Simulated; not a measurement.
# LiCNO (R3m): scan of the energy under strain from a Python script

The task is a scan of the energy under strain, for LiCNO (R3m).

All numbers are computed with an electronic-structure code, driven from Python. Level of theory: DFT PBEsol, plane waves, PAW.

### 1 Starting point

The structure is trigonal, space group R3m (No. 160). The conventional cell has a = 3.288 Å, b = 3.288 Å, c = 14.286 Å, α = 90.00°, β = 90.00°, γ = 120.00°. Around Li (site symmetry 3m) lie 3 N at 2.18 Å and 3 O at 2.28 Å. C (site symmetry 3m) has 1 N at 1.19 Å and 1 O at 1.23 Å in its first shell of neighbours. Around N (site symmetry 3m) lie 1 C at 1.19 Å. O (site symmetry 3m) has 1 C at 1.23 Å in its first shell of neighbours.

The script holds or builds the structure itself.

### 2 The code

strain_licno.py

```python
"""Energy of LiCNO under tetragonal strain, ions carried with the cell."""

from dataclasses import dataclass

import dft
import matplotlib.pyplot as plt
import numpy as np


@dataclass(frozen=True)
class RunConfig:
    functional: str = "pbesol"
    filling: str = "fermi_dirac"
    sigma: float = 0.02
    cutoff_ev: int = 520
    mesh: tuple[int, ...] = (8, 8, 8)


cfg = RunConfig()

vectors0 = np.array([
    [1.643988, 0.949157, 4.762054],
    [-1.643988, 0.949157, 4.762054],
    [0.0, -1.898314, 4.762054],
])
sites = [
    ("Li", (0.005259, 0.005259, 0.005259)),
    ("C", (0.497462, 0.497462, 0.497462)),
    ("N", (0.41396, 0.41396, 0.41396)),
    ("O", (0.583319, 0.583319, 0.583319)),
]


def crystal_on(cell):
    crystal = dft.Crystal(lattice=dft.Lattice.of(cell))
    for symbol, position in sites:
        crystal = crystal.atom(symbol, position)
    return crystal


def main() -> None:
    # clamped ions: the fractional positions stay as typed
    values = np.linspace(-0.05, 0.05, 7)
    energies = []
    for d in values:
        strain = np.diag([d, d, (1 + d) ** -2 - 1])
        cell = vectors0 @ (np.eye(3) + strain)
        base = (
            crystal_on(cell).calculation()
            .functional(cfg.functional)
            .pseudopotentials("paw")
            .occupations(cfg.filling, width=cfg.sigma)
            .basis(cfg.cutoff_ev)
            .kpoints(*cfg.mesh)
            .stress()
        )
        data = base.run(threads=1).report
        energies.append(data["free_energy_ev"] / len(sites))
        s = data["stress_gpa"]
        print(f"d = {d:+.4f}  stress xx yy zz xy (GPa, compression positive): {s[0][0]:8.3f} {s[1][1]:8.3f} {s[2][2]:8.3f} {s[0][1]:8.3f}")
    energies = np.array(energies)

    for value, e in zip(values, energies):
        print(f"strain {value:7.3f}   E - Emin = {1000 * (e - energies.min()):9.3f} meV/atom")
    plt.figure(figsize=(4.5, 3))
    plt.plot(values, 1000 * (energies - energies.min()), "o-")
    plt.xlabel("strain")
    plt.ylabel("meV/atom")
    plt.tight_layout()
    plt.savefig("strain.png", dpi=100)
    curvature = 2 * np.polyfit(values, energies, 3)[1]
    volume = abs(np.linalg.det(vectors0)) / len(sites)
    print(f"d2E/dd2 over the volume: {curvature / volume * 160.21766:.1f} GPa")


if __name__ == "__main__":
    main()
```

### 3 What the engine is handed

The package turns the script's settings into the engine's input (first run):

```yaml
crystal:
  lattice:
    - [1.5617885999999999, 0.90169915, 5.276514127423823]
    - [-1.5617885999999999, 0.90169915, 5.276514127423823]
    - [0.0, -1.8033983, 5.276514127423823]
  atoms:
    - { symbol: Li, position: [0.005259, 0.005259, 0.005259] }
    - { symbol: C, position: [0.497462, 0.497462, 0.497462] }
    - { symbol: "N", position: [0.41396, 0.41396, 0.41396] }
    - { symbol: O, position: [0.583319, 0.583319, 0.583319] }
basis:
  ecutwfc: 520.0
kpoints:
  mp_grid:
    grid: [8, 8, 8]
hamiltonian:
  xc: pbesol
  pseudopotentials:
    kind: paw
scf:
  occupations:
    method: fermi_dirac
    width: 0.02
output:
  stress: true
```

### 4 Running it

Run with:

```
$ python strain_licno.py
```

The program printed:

```text
DeckWarning: crystal.lattice misses the space group found at crystal.symmetry.tolerance 1.0e-5 in a digit that the deck types, which is why this is a warning: making the lattice exact moves one of its numbers by a whole unit of that number's last typed [...]
d = -0.0500  stress xx yy zz xy (GPa, compression positive):    3.678    3.678  -85.126    0.000
d = -0.0333  stress xx yy zz xy (GPa, compression positive):    1.720    1.720  -62.228    0.000
d = -0.0167  stress xx yy zz xy (GPa, compression positive):    0.075    0.075  -35.241    0.000
d = +0.0000  stress xx yy zz xy (GPa, compression positive):   -1.284   -1.284   -4.071    0.000
d = +0.0167  stress xx yy zz xy (GPa, compression positive):   -2.389   -2.389   31.353    0.000
d = +0.0333  stress xx yy zz xy (GPa, compression positive):   -3.267   -3.267   71.096    0.000
d = +0.0500  stress xx yy zz xy (GPa, compression positive):   -3.946   -3.946  115.254    0.000
strain  -0.050   E - Emin =   349.985 meV/atom
strain  -0.033   E - Emin =   164.333 meV/atom
strain  -0.017   E - Emin =    45.427 meV/atom
strain   0.000   E - Emin =     0.000 meV/atom
strain   0.017   E - Emin =    34.704 meV/atom
strain   0.033   E - Emin =   156.085 meV/atom
strain   0.050   E - Emin =   370.624 meV/atom
d2E/dd2 over the volume: 4143.1 GPa
```

(Warnings from the package without file and line, shortened, repeats left out.)

Wall time 37 s (1 thread of Arm Neoverse V1, shared host); peak memory 0.48 GiB.

### 5 What changed from run to run

The engine's inputs for some of the other runs:

Run 3, against run 1:

```diff
@@ -3,3 +3,3 @@
-    - [1.5617885999999999, 0.90169915, 5.276514127423823]
-    - [-1.5617885999999999, 0.90169915, 5.276514127423823]
-    - [0.0, -1.8033983, 5.276514127423823]
+    - [1.6165881999999998, 0.9333377166666667, 4.924847572536628]
+    - [-1.6165881999999998, 0.9333377166666667, 4.924847572536628]
+    - [0.0, -1.8666754333333333, 4.924847572536628]
```

Run 5, against run 1:

```diff
@@ -3,3 +3,3 @@
-    - [1.5617885999999999, 0.90169915, 5.276514127423823]
-    - [-1.5617885999999999, 0.90169915, 5.276514127423823]
-    - [0.0, -1.8033983, 5.276514127423823]
+    - [1.6713878, 0.9649762833333333, 4.607200859983876]
+    - [-1.6713878, 0.9649762833333333, 4.607200859983876]
+    - [0.0, -1.9299525666666666, 4.607200859983876]
```

Run 6, against run 1:

```diff
@@ -3,3 +3,3 @@
-    - [1.5617885999999999, 0.90169915, 5.276514127423823]
-    - [-1.5617885999999999, 0.90169915, 5.276514127423823]
-    - [0.0, -1.8033983, 5.276514127423823]
+    - [1.6987875999999997, 0.9807955666666666, 4.459780020811656]
+    - [-1.6987875999999997, 0.9807955666666666, 4.459780020811656]
+    - [0.0, -1.9615911333333331, 4.459780020811656]
```

### 6 The runs side by side

The 7 runs, in the order started:

```
run  strain  energy from run 4 (meV/atom)  pressure (GPa)  SCF cycles  CPU time (s)
  1  -0.050                        349.98          -25.92           6           4.3
  2  -0.033                        164.33          -19.60           6           5.1
  3  -0.017                         45.43          -11.70           6           4.9
  4   0.000                          0.00           -2.21           7           4.9
  5   0.017                         34.70            8.86           7             5
  6   0.033                        156.08           21.52           7           5.1
  7   0.050                        370.62           35.79           7           5.6
```

### 7 Results

```
                  quantity            value
curvature under the strain       4143.1 GPa
             runs compared                7
           range of energy  370.62 meV/atom
      lowest point, strain            0.000
```

Against the unstrained cell the energy per atom changes by +349.98 meV at one end of the scan and +370.62 meV at the other, and its second derivative over the volume is 4143.1 GPa. Caveats:
- The curvature belongs to this strain pattern and to the cell's stress; it equals a single elastic constant only for simple patterns.
- This cell is a computed structure, which may not be the phase found in nature.
- The ions keep their fractional positions (clamped ions).
